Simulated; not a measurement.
# Si2As: one candidate of a structure search, part 3 of 4

The task: take a trial cell of Si2As to zero force and stress.

DFT PBE, scalar-relativistic, plane waves, PAW. Earlier steps stand in the parts before.

### Step 6. A loose first relaxation (after the kick)

The input, input.yaml:

```yaml
crystal:
  lattice:
    - [3.7332733781, 0.0, 0.0]
    - [0.6948422235, 6.6313803492, 0.0]
    - [1.5881116991, 0.767890562, 10.7551479571]
  atoms:
    - { symbol: Si, position: [0.2764159019, 0.1734680101, 0.6905137099] }
    - { symbol: Si, position: [0.8266218119, 0.9637795528, 0.6546444819] }
    - { symbol: Si, position: [0.9923236435, 0.3059386199, 0.3440492925] }
    - { symbol: Si, position: [0.5499590216, 0.7581779184, 0.3520584865] }
    - { symbol: Si, position: [0.9841456101, 0.3854883458, 0.1221594685] }
    - { symbol: Si, position: [0.7245591716, 0.7447820231, 0.1348581877] }
    - { symbol: Si, position: [0.4745754732, 0.0668885857, 0.8881111886] }
    - { symbol: Si, position: [0.0199864526, 0.8343823771, 0.8463177143] }
    - { symbol: As, position: [0.9896720588, 0.9468873979, 0.4271893392] }
    - { symbol: As, position: [0.4334637766, 0.4338390783, 0.4625258377] }
    - { symbol: As, position: [0.1867591723, 0.9794536287, 0.1011373649] }
    - { symbol: As, position: [0.5415179058, 0.4069144622, 0.9764349283] }
basis:
  ecutwfc: 420
kpoints:
  mp_grid: { grid: [6, 4, 2] }
hamiltonian:
  xc: pbe
scf:
  occupations: { method: gaussian, width: 0.1 }
  lower_state_search: "off"
output:
  forces: true
  stress: true
  eigenvalues: true
relax:
  adjacent_minimum: "off"
  f_tol: 0.04
  max_steps: 70
  cell: { stress_tol: 0.4 }
```

On the command line:

```sh
$ dft run input.yaml --threads 1 --pin off --max-ram 2560MiB --backend cpu --events-out ev --progress --plain --runs-dir out
```

What it wrote:

```text
Warning: RAYON_NUM_THREADS=1 ignored (pool sized by the plan → 1); use --threads N
Engine: dft, x86_64-unknown-linux-gnu
Pseudopotentials: kind: paw
Pseudopotential: Si, paw, valence charge 4, recommended cutoff 420 eV (normal), Si.paw
Pseudopotential: As, paw, valence charge 15, recommended cutoff 420 eV (normal), As.paw
Functional definition: PBE
  parameter kappa = 0.804
  parameter beta = 0.06672455060314922
  exchange = pbe_x(kappa = kappa, mu = beta*pi^2/3)
  correlation = pbe_c(beta = beta)
Crystal: 12 atoms, lattice volume = 266.263 Å³
Basis set: ecut = 420 eV, 5205 PW (Γ), exchange–correlation on 50×90×150 points (8 copies of the dense FFT grid, shifted against one another)
Bands: 58, of which v1, the nominal top of the filled ones, is band 46 counted from 1 (45 counted from 0)
Symmetry: 1 space group operations
Space group: P1 (ITA 1), of the structure as read, at distance tolerance 6.4e-5 Å
k-points: 28 of 48 (time reversal used)
Non-local potential: Si, projectors of the file, l = 0: 2, l = 1: 2, l = 2: 2
Non-local potential: As, projectors of the file, l = 0: 2, l = 1: 2, l = 2: 3, l = 3: 1
PAW form: soft (Blöchl's): semilocal exchange-correlation on the pseudo side does not see the compensation charge
PAW one-centre angular grid: Si, 110 points (default); XC on 64 Gauss nodes
PAW one-centre angular grid: As, 590 points (default); XC on 64 Gauss nodes
Initial density: superposition of atomic densities (neutral atoms: chi_scale 0, normalization atom), corrected by the library's trained network
Initial wavefunctions: pseudopotential atomic-orbital guess
Functional: x = pbe(κ = 0.804, μ = 0.2195149727645171), c = pbe(β = 0.06672455060314922)
SCF iter   1: F=—  HF=-24507.660221 eV  |F-HF|=—  |Δ(HF+E_count)|=         —  Δρ=2.95e-3  dr2=7.61e-2  ethr=1.77e-3  ⟨swp⟩=7.1  Hψ=6896  notcnv=0
preconditioner: auto → LDOS  [metal: Δε(μ)=0.018 eV  Ē_g=7.838 eV  σ=0.100 eV  W_gap=0.10  n_scr=56 (ndim 8)  ℏωp=16.4 eV  f_vac=0.043  D(μ)=3.82/eV (n_scr^D=14)  β→1.0]
SCF iter   2: F=—  HF=-24507.654836 eV  |F-HF|=—  |Δ(HF+E_count)|=   5.38e-3  Δρ=1.43e-3  dr2=2.01e-2  ethr=8.27e-5  ⟨swp⟩=2.0  Hψ=2328  notcnv=0  defer=13
SCF iter   3: F=—  HF=-24507.651472 eV  |F-HF|=—  |Δ(HF+E_count)|=   3.36e-3  Δρ=4.45e-4  dr2=2.11e-3  ethr=2.19e-5  ⟨swp⟩=2.0  Hψ=2075  notcnv=0  defer=13
SCF iter   4: F=—  HF=-24507.651080 eV  |F-HF|=—  |Δ(HF+E_count)|=   3.93e-4  Δρ=1.06e-4  dr2=7.54e-5  ethr=2.29e-6  ⟨swp⟩=2.0  Hψ=2154  notcnv=0  defer=13
SCF iter   5: F=—  HF=-24507.650963 eV  |F-HF|=—  |Δ(HF+E_count)|=   1.17e-4  Δρ=2.96e-5  dr2=5.83e-6  ethr=8.20e-8  ⟨swp⟩=2.0  Hψ=2198  notcnv=0  defer=10
SCF iter   6: F=—  HF=-24507.650964 eV  |F-HF|=—  |Δ(HF+E_count)|=   1.55e-6  Δρ=9.60e-6  dr2=4.82e-7  ethr=6.33e-9  ⟨swp⟩=2.0  Hψ=2104  notcnv=0  defer=9
SCF iter   7: F=-24507.650964 eV  HF=-24507.650964 eV  |F-HF|=1.22e-8  |Δ(HF+E_count)|=   2.17e-7  Δρ=3.06e-6  dr2=3.91e-8  ethr=1.09e-10  ⟨swp⟩=11.5  Hψ=7235  notcnv=0
SCF 1 converged in 7 iterations: F = -24507.650964 eV  dr2 = 3.91e-8
relax step   1: F+E_penalty+E_count = -24507.65096449 eV  Δ(F+E_penalty+E_count) = +0.000e0 eV  max|allowed force component| = 2.033e-1 eV/Å  Δτ_max = 0.0000 Å  P = -0.187 GPa  Ω = 266.263 Å³  (7 SCF iters, dr2 threshold 1.00e-7 eV, accepted)
Crystal: 12 atoms, lattice volume = 267.550 Å³
Basis set: ecut = 420 eV, 5243 PW (Γ), exchange–correlation on 50×90×150 points (8 copies of the dense FFT grid, shifted against one another)
Initial density: handed on by an earlier stage of this run
Initial wavefunctions: those handed on with the density
iter 1 solved again at ethr=3.00e-5 eV; its pass at ethr=3.10e-3 eV (dr2=2.76e-2 eV) is discarded
SCF iter   1: F=—  HF=-24507.694947 eV  |F-HF|=—  |Δ(HF+E_count)|=         —  Δρ=3.40e-3  dr2=2.71e-2  ethr=3.00e-5  ⟨swp⟩=1.9  Hψ=7065  notcnv=0
preconditioner: auto → LDOS  [metal: Δε(μ)=0.045 eV  Ē_g=7.841 eV  σ=0.100 eV  W_gap=0.25  n_scr=56 (ndim 8)  ℏωp=16.4 eV  f_vac=0.046  D(μ)=3.55/eV (n_scr^D=12)  β→1.0]
SCF iter   2: F=—  HF=-24507.692485 eV  |F-HF|=—  |Δ(HF+E_count)|=   2.46e-3  Δρ=8.38e-4  dr2=3.90e-3  ethr=2.95e-5  ⟨swp⟩=2.0  Hψ=2249  notcnv=0
SCF iter   3: F=—  HF=-24507.691539 eV  |F-HF|=—  |Δ(HF+E_count)|=   9.46e-4  Δρ=2.93e-4  dr2=6.66e-4  ethr=4.24e-6  ⟨swp⟩=2.0  Hψ=2355  notcnv=0
SCF iter   4: F=—  HF=-24507.691250 eV  |F-HF|=—  |Δ(HF+E_count)|=   2.89e-4  Δρ=6.54e-5  dr2=2.45e-5  ethr=7.24e-7  ⟨swp⟩=2.1  Hψ=2210  notcnv=0
SCF iter   5: F=—  HF=-24507.691244 eV  |F-HF|=—  |Δ(HF+E_count)|=   5.53e-6  Δρ=1.51e-5  dr2=1.82e-6  ethr=2.66e-8  ⟨swp⟩=2.2  Hψ=2320  notcnv=0
SCF iter   6: F=-24507.691244 eV  HF=-24507.691244 eV  |F-HF|=2.05e-9  |Δ(HF+E_count)|=   4.80e-8  Δρ=4.65e-6  dr2=9.93e-8  ethr=1.30e-9  ⟨swp⟩=6.7  Hψ=6963  notcnv=0
SCF 2 converged in 6 iterations: F = -24507.691244 eV  dr2 = 9.93e-8
relax step   2: F+E_penalty+E_count = -24507.69124433 eV  Δ(F+E_penalty+E_count) = -4.028e-2 eV  max|allowed force component| = 1.449e-1 eV/Å  Δτ_max = 0.0669 Å  P = -0.188 GPa  Ω = 267.550 Å³  energy of the carried Pulay correction = -1.514e-4 eV  (6 SCF iters, dr2 threshold 1.20e-6 eV, accepted)
Crystal: 12 atoms, lattice volume = 268.362 Å³
Basis set: ecut = 420 eV, 5261 PW (Γ), exchange–correlation on 50×90×150 points (8 copies of the dense FFT grid, shifted against one another)
iter 1 solved again at ethr=1.34e-4 eV; its pass at ethr=3.10e-3 eV (dr2=1.23e-1 eV) is discarded
SCF iter   1: F=—  HF=-24507.767659 eV  |F-HF|=—  |Δ(HF+E_count)|=         —  Δρ=7.31e-3  dr2=1.24e-1  ethr=1.34e-4  ⟨swp⟩=1.1  Hψ=7488  notcnv=0
preconditioner: auto → LDOS  [metal: Δε(μ)=0.006 eV  Ē_g=7.842 eV  σ=0.100 eV  W_gap=0.04  n_scr=56 (ndim 8)  ℏωp=16.3 eV  f_vac=0.041  D(μ)=3.88/eV (n_scr^D=14)  β→1.0]
SCF iter   2: F=—  HF=-24507.756024 eV  |F-HF|=—  |Δ(HF+E_count)|=   1.16e-2  Δρ=1.67e-3  dr2=1.89e-2  ethr=1.34e-4  ⟨swp⟩=2.0  Hψ=2513  notcnv=0
SCF iter   3: F=—  HF=-24507.752132 eV  |F-HF|=—  |Δ(HF+E_count)|=   3.89e-3  Δρ=5.69e-4  dr2=2.54e-3  ethr=2.06e-5  ⟨swp⟩=2.0  Hψ=2318  notcnv=0
SCF iter   4: F=—  HF=-24507.751514 eV  |F-HF|=—  |Δ(HF+E_count)|=   6.19e-4  Δρ=1.26e-4  dr2=1.05e-4  ethr=2.77e-6  ⟨swp⟩=2.0  Hψ=2137  notcnv=0
SCF iter   5: F=—  HF=-24507.751437 eV  |F-HF|=—  |Δ(HF+E_count)|=   7.62e-5  Δρ=3.91e-5  dr2=1.32e-5  ethr=1.14e-7  ⟨swp⟩=2.0  Hψ=2918  notcnv=0
SCF iter   6: F=-24507.751435 eV  HF=-24507.751436 eV  |F-HF|=4.73e-7  |Δ(HF+E_count)|=   1.50e-6  Δρ=1.19e-5  dr2=9.51e-7  ethr=1.30e-9  ⟨swp⟩=5.5  Hψ=7902  notcnv=0
SCF 3 converged in 6 iterations: F = -24507.751435 eV  dr2 = 9.51e-7
relax step   3: F+E_penalty+E_count = -24507.75143543 eV  Δ(F+E_penalty+E_count) = -6.019e-2 eV  max|allowed force component| = 2.237e-1 eV/Å  Δτ_max = 0.1957 Å  P = -0.237 GPa  Ω = 268.362 Å³  energy of the carried Pulay correction = -2.464e-4 eV  (6 SCF iters, dr2 threshold 1.20e-6 eV, accepted)
[... from here on, the SCF cycles and remarks between the steps are left out ...]
relax step   4: F+E_penalty+E_count = -24507.79875892 eV  Δ(F+E_penalty+E_count) = -4.732e-2 eV  max|allowed force component| = 3.053e-1 eV/Å  Δτ_max = 0.1923 Å  P = -0.208 GPa  Ω = 269.924 Å³  energy of the carried Pulay correction = -4.286e-4 eV  (7 SCF iters, dr2 threshold 1.20e-6 eV, accepted)
relax step   5: F+E_penalty+E_count = -24507.75159388 eV  Δ(F+E_penalty+E_count) = +4.717e-2 eV  max|allowed force component| = 9.296e-1 eV/Å  Δτ_max = 0.2000 Å  P = +1.540 GPa  Ω = 266.702 Å³  energy of the carried Pulay correction = -5.179e-5 eV  (7 SCF iters, dr2 threshold 1.20e-6 eV, rejected (line search))
relax step   6: F+E_penalty+E_count = -24507.84548291 eV  Δ(F+E_penalty+E_count) = -4.672e-2 eV  max|allowed force component| = 4.263e-2 eV/Å  Δτ_max = 0.0987 Å  P = +0.042 GPa  Ω = 270.124 Å³  energy of the carried Pulay correction = -4.518e-4 eV  (9 SCF iters, accepted)
relax step   7: F+E_penalty+E_count = -24507.85850648 eV  Δ(F+E_penalty+E_count) = -1.302e-2 eV  max|allowed force component| = 1.136e-1 eV/Å  Δτ_max = 0.1000 Å  P = -0.014 GPa  Ω = 271.145 Å³  energy of the carried Pulay correction = -5.702e-4 eV  (7 SCF iters, dr2 threshold 1.14e-7 eV, accepted)
relax step   8: F+E_penalty+E_count = -24507.86499371 eV  Δ(F+E_penalty+E_count) = -6.487e-3 eV  max|allowed force component| = 6.806e-2 eV/Å  Δτ_max = 0.0790 Å  P = -0.027 GPa  Ω = 270.977 Å³  energy of the carried Pulay correction = -5.507e-4 eV  (7 SCF iters, dr2 threshold 8.07e-7 eV, accepted)
relax step   9: F+E_penalty+E_count = -24507.86802626 eV  Δ(F+E_penalty+E_count) = -3.033e-3 eV  max|allowed force component| = 3.989e-2 eV/Å  Δτ_max = 0.0316 Å  P = -0.017 GPa  Ω = 270.476 Å³  energy of the carried Pulay correction = -4.926e-4 eV  (6 SCF iters, dr2 threshold 2.90e-7 eV, accepted)
relax step  10: F+E_penalty+E_count = -24507.87080588 eV  Δ(F+E_penalty+E_count) = -2.780e-3 eV  max|allowed force component| = 4.052e-2 eV/Å  Δτ_max = 0.0000 Å  P = -0.001 GPa  Ω = 270.476 Å³  stress off target by 1.07e-1 GPa  SCF on the basis re-selected at this cell (its energy is not comparable with the rows above)  (5 SCF iters)
relax step  11: F+E_penalty+E_count = -24507.87079062 eV  Δ(F+E_penalty+E_count) = +1.525e-5 eV  max|allowed force component| = 4.610e-2 eV/Å  Δτ_max = 0.0281 Å  P = -0.167 GPa  Ω = 270.476 Å³  (7 SCF iters, dr2 threshold 1.03e-7 eV, rejected (line search))
relax step  12: F+E_penalty+E_count = -24507.87193610 eV  Δ(F+E_penalty+E_count) = -1.130e-3 eV  max|allowed force component| = 2.187e-2 eV/Å  Δτ_max = 0.0137 Å  P = -0.098 GPa  Ω = 270.476 Å³  (7 SCF iters, accepted)
iter 1 solved again at ethr=9.21e-7 eV; its pass at ethr=3.10e-3 eV (dr2=8.48e-4 eV) is discarded
SCF iter   1: F=—  HF=-24507.872080 eV  |F-HF|=—  |Δ(HF+E_count)|=         —  Δρ=2.93e-6  dr2=2.73e-8  ethr=9.21e-7  ⟨swp⟩=3.0  Hψ=10430  notcnv=0
eigensolver tolerance schedule: the retry pair's looser diagonalisation over-reported the residual by 31005.08 of it (diagonalisation noise at an unbounded share of the residual, at the tolerance the schedule requests for it); recorded, not acted on — ethr = c·dr2/N_el stays at c = 1.0e-1
preconditioner: auto → LDOS  [insulator: Δε(μ)=0.110 eV  Ē_g=7.843 eV  σ=0.100 eV  W_gap=0.51  n_scr=58 (ndim 8)  ℏωp=16.3 eV  f_vac=0.026  D(μ)=1.25/eV (n_scr^D=2)  ε∞_Penn≈5.3  β→1.0]
SCF iter   2: F=—  HF=-24507.871936 eV  |F-HF|=—  |Δ(HF+E_count)|=   1.44e-4  Δρ=4.15e-6  dr2=1.09e-7  ethr=2.97e-11  ⟨swp⟩=4.0  Hψ=4144  notcnv=0
SCF iter   3: F=—  HF=-24507.871936 eV  |F-HF|=—  |Δ(HF+E_count)|=   2.26e-8  Δρ=1.98e-6  dr2=8.98e-9  ethr=2.97e-11  ⟨swp⟩=2.0  Hψ=2236  notcnv=0
SCF iter   4: F=-24507.871936 eV  HF=-24507.871936 eV  |F-HF|=2.50e-9  |Δ(HF+E_count)|=  1.96e-10  Δρ=1.41e-6  dr2=5.48e-9  ethr=8.35e-12  ⟨swp⟩=6.8  Hψ=5744  notcnv=0
SCF 13 converged in 4 iterations: F = -24507.871936 eV  dr2 = 5.48e-9
relax step  13: F+E_penalty+E_count = -24507.87193610 eV  Δ(F+E_penalty+E_count) = +9.204e-10 eV  max|allowed force component| = 2.187e-2 eV/Å  Δτ_max = 0.0000 Å  P = -0.098 GPa  Ω = 270.476 Å³  stress off target by 3.43e-1 GPa  SCF on the basis re-selected at this cell (its energy is not comparable with the rows above)  (4 SCF iters)
basis re-selected at this cell: Δ(F+E_penalty+E_count) = +9.204e-10 eV, ΔP = -0.000 GPa vs the last step (what re-selecting the basis moved, of the pressure what is left beyond the Pulay correction that the steps carried, after the strain that the cell walked since its last selection, with what the two solves' SCF thresholds leave and, on support functions, any second-order correction that the steps lacked; it is no measure of the basis error at this ecutwfc). This SCF's stress stands 3.43e-1 GPa from its target on what of the cell is left free (relax.cell.stress_tol is 4.00e-1 GPa) and its largest allowed force component is 2.19e-2 eV/Å (relax.f_tol is 4.00e-2 eV/Å): within both
SCF converged after 4 iterations
Free energy (F): -24507.871936 eV
Harris-Foulkes:  -24507.871936 eV  (|F-HF|=2.50e-9)
Internal energy: -24507.865708 eV  (E = F + TS)
E sigma→0 (E₀):  -24507.868822 eV
Entropy (-TS):   -0.006228 eV (-0.519 meV/atom)
Fermi energy:    6.774813 eV
--- Per-component energies (eV) ---
  E_band       = -1099.911024
  E_kinetic    = 726.863692
  E_local      = -10256.973018  (includes V_loc(G=0)·N_el)
  E_nonlocal   = -2476.173193
  E_hartree    = 5340.791154
  E_xc         = -755.637183
  E_vxc        = -686.950053  (∫ρ·V_xc dr)
  E_paw        = -11439.688748  (= ΣΔE_a)
  E_vpaw       = 911.739426  (= ΣTr[D̂ρ^β])
  E_aug_tail   = 0.000086  (compensation charges beyond the density's cutoff)
  E_ewald      = -5647.048497
  E_smearing   = -0.006228  (= −TS)
  E_closure    = 0.000000  (closes the sum)
  Σ components = -24507.871936   (vs F -24507.871936, Δ=0.00e0)
--- Forces (eV/Å), atoms counted from 1 ---
  atom   1  Si    -0.00038721    -0.01719780    -0.01060697
  atom   2  Si    -0.00608009     0.01606857    -0.02039875
  atom   3  Si    -0.00699022     0.00892210     0.01062572
  atom   4  Si     0.00238859     0.01840534    -0.01100933
  atom   5  Si     0.00833800    -0.00108499    -0.00298339
  atom   6  Si     0.00504334    -0.01389308     0.01530176
  atom   7  Si     0.00872155     0.00904736     0.00504460
  atom   8  Si    -0.00449868    -0.00481155     0.01613464
  atom   9  As     0.00698869    -0.00917382     0.00746027
  atom  10  As     0.01008529    -0.01315006    -0.01060895
  atom  11  As    -0.02186856     0.01013723    -0.00218513
  atom  12  As    -0.00173670    -0.00326360     0.00322464
  max |Σ_I F_I| component: 5.71e-6 eV/Å
--- Stress (GPa, compression-positive) ---
       -0.079395       0.093896       0.067461
        0.093896      -0.166295      -0.174414
        0.067461      -0.174414      -0.049473
  P = ⅓ Tr σ = -0.0984 GPa (-0.984 kbar)
--- Band table (eV; the first three rows and the last of 28) ---
  k-point 0: bands = ["-29.5644", "-29.5586", "-29.5520", "-29.5464", "-29.5391", "-29.1277", "-29.1256", "-29.1037", "-29.0864", "-29.0783", "-28.8030", "-28.7953", "-28.7732", "-28.7651", "-28.7561", "-28.7457", "-28.7373", "-28.7159", "-28.6882", "-28.6790", "-6.9547", "-6.1260", "-5.0673", "-4.8485", "-4.3331", "-2.1127", "-1.9760", "-1.3506", "0.0280", "0.3727", "1.6705", "2.1192", "2.9381", "3.4787", "3.6327", "3.8990", "4.5125", "4.6994", "4.8326", "5.0439", "5.1671", "5.3969", "5.6940", "5.8228", "6.2768", "6.9050", "7.3584", "7.5156", "7.9703", "8.3487", "8.4336", "8.6596", "9.2662", "9.3966", "9.4755", "9.6927", "9.8895", "10.1598"]
  k-point 1: bands = ["-29.5644", "-29.5586", "-29.5520", "-29.5464", "-29.5391", "-29.1277", "-29.1256", "-29.1037", "-29.0864", "-29.0783", "-28.8030", "-28.7953", "-28.7732", "-28.7651", "-28.7561", "-28.7457", "-28.7373", "-28.7159", "-28.6882", "-28.6790", "-6.9306", "-6.2080", "-5.0836", "-4.6592", "-4.3485", "-2.6106", "-1.8887", "-0.9334", "0.0205", "0.7801", "0.9280", "2.3006", "2.8033", "3.5597", "3.8035", "3.9665", "4.5010", "4.7787", "4.8621", "5.0471", "5.1256", "5.2741", "5.5565", "5.9774", "6.1063", "6.5168", "7.4070", "7.5257", "8.0709", "8.5356", "8.7426", "8.9926", "9.2087", "9.3196", "9.5234", "9.7499", "9.8540", "10.1313"]
  k-point 2: bands = ["-29.5644", "-29.5586", "-29.5520", "-29.5464", "-29.5391", "-29.1277", "-29.1256", "-29.1037", "-29.0864", "-29.0783", "-28.8030", "-28.7953", "-28.7732", "-28.7651", "-28.7562", "-28.7457", "-28.7373", "-28.7159", "-28.6882", "-28.6790", "-6.7989", "-5.9946", "-5.5286", "-4.9770", "-4.3943", "-1.9742", "-1.5791", "-1.2509", "0.0854", "0.5376", "1.5979", "2.1056", "3.0557", "3.2800", "3.7459", "4.0860", "4.2554", "4.5172", "4.7339", "4.8242", "4.9538", "5.2498", "5.4067", "5.8759", "6.1142", "6.6300", "7.3093", "7.9207", "8.0652", "8.3368", "8.6074", "8.9468", "9.2115", "9.3145", "9.4874", "9.7249", "9.8609", "10.3379"]
  k-point 27: bands = ["-29.5653", "-29.5566", "-29.5517", "-29.5454", "-29.5397", "-29.1273", "-29.1249", "-29.1033", "-29.0867", "-29.0778", "-28.8041", "-28.7928", "-28.7742", "-28.7628", "-28.7561", "-28.7463", "-28.7364", "-28.7160", "-28.6882", "-28.6785", "-5.3772", "-4.6863", "-4.6285", "-3.9637", "-2.9228", "-2.3508", "-2.0760", "-1.8570", "-1.1853", "-0.4534", "0.4580", "0.6092", "1.6942", "2.1565", "2.5447", "2.9510", "3.2137", "3.5985", "3.8591", "3.9409", "4.1040", "4.6218", "5.1484", "5.2965", "5.5228", "6.2218", "6.5180", "6.8632", "7.2075", "7.7750", "7.8489", "8.3800", "8.6504", "9.0022", "9.8004", "9.8407", "10.0294", "10.2921"]
--- Relaxed structure (11 steps of the walk, 9 accepted, 2 SCFs on fresh bases) ---
  F+E_penalty+E_count = -24507.87193610 eV   max|allowed force component| = 2.187e-2 eV/Å   (the final SCF, on the basis selected at the relaxed cell)
  cell:  # Å, volume = 270.4755 Å³
    - [3.734233534578253, -0.049427155883929375, 0.04083392498316441]
    - [0.6072239111358109, 6.587401031949682, -0.3573045777030122]
    - [1.6959915817927416, 0.1510141575934324, 10.991009703246934]
  atoms:
    - { symbol: Si, position: [0.26870183215496957, 0.23869243990614802, 0.7261179421937193] }
    - { symbol: Si, position: [0.8362900445593423, 1.0622837138985524, 0.6463446012321656] }
    - { symbol: Si, position: [0.9731755181031739, 0.3161746004379176, 0.34025337411582024] }
    - { symbol: Si, position: [0.5426250782562801, 0.769029137861679, 0.35871539739295605] }
    - { symbol: Si, position: [0.9712439019851138, 0.35530368574527854, 0.12450194837542718] }
    - { symbol: Si, position: [0.7500632697051655, 0.709928678455487, 0.14787774113612195] }
    - { symbol: Si, position: [0.46293736773900934, 0.00206995693953688, 0.8910892758563247] }
    - { symbol: Si, position: [0.025428143244026813, 0.8410611190414341, 0.7902679386314156] }
    - { symbol: As, position: [0.9841476930957135, 0.9776816482525457, 0.42838698863942787] }
    - { symbol: As, position: [0.40931989687940384, 0.4589761869728218, 0.46200963029363734] }
    - { symbol: As, position: [0.2376271575759968, 0.9233340193305821, 0.10243112181574573] }
    - { symbol: As, position: [0.5384400966018034, 0.34546481315801564, 0.9820040403172391] }
```

Wall time 3.8 min (1 thread of Intel Xeon 6975P-C (Granite Rapids), shared host); peak memory 0.69 GiB.

Step by step:

```csv
step,energy from step 1 (eV/cell),largest force component (eV/Å),pressure (GPa),volume (Å³)
1,0.0000,0.2033,-0.19,266.26
2,-0.0403,0.1449,-0.19,267.55
3,-0.1005,0.2237,-0.24,268.36
4,-0.1478,0.3053,-0.21,269.92
5,-0.1006,0.9296,1.54,266.70
6,-0.1945,0.0426,0.04,270.12
7,-0.2075,0.1136,-0.01,271.14
8,-0.2140,0.0681,-0.03,270.98
9,-0.2171,0.0399,-0.02,270.48
10,-0.2198,0.0405,0.00,270.48
11,-0.2198,0.0461,-0.17,270.48
12,-0.2210,0.0219,-0.10,270.48
13,-0.2210,0.0219,-0.10,270.48
```

Step 1 is the start. Steps 10, 13 each repeat the geometry before them on a plane-wave basis chosen anew, so the energy can jump there without any move. Steps 5, 11 were tried and not accepted.

|  | before | after | change |
| --- | --- | --- | --- |
| a (Å) | 3.733 | 3.735 | 0.0 % |
| b (Å) | 6.668 | 6.625 | -0.6 % |
| c (Å) | 10.899 | 11.122 | +2.0 % |
| α (°) | 85.11 | 91.48 | +7.5 % |
| β (°) | 81.62 | 80.61 | -1.2 % |
| γ (°) | 84.02 | 85.53 | +1.8 % |
| volume (Å³/atom) | 22.19 | 22.54 | +1.6 % |
| shortest distance (Å) | 2.364 | 2.339 | -1.1 % |
| space group (0.01 Å) | P1 | P1 | same |

(Continued in part 4 of 4.)
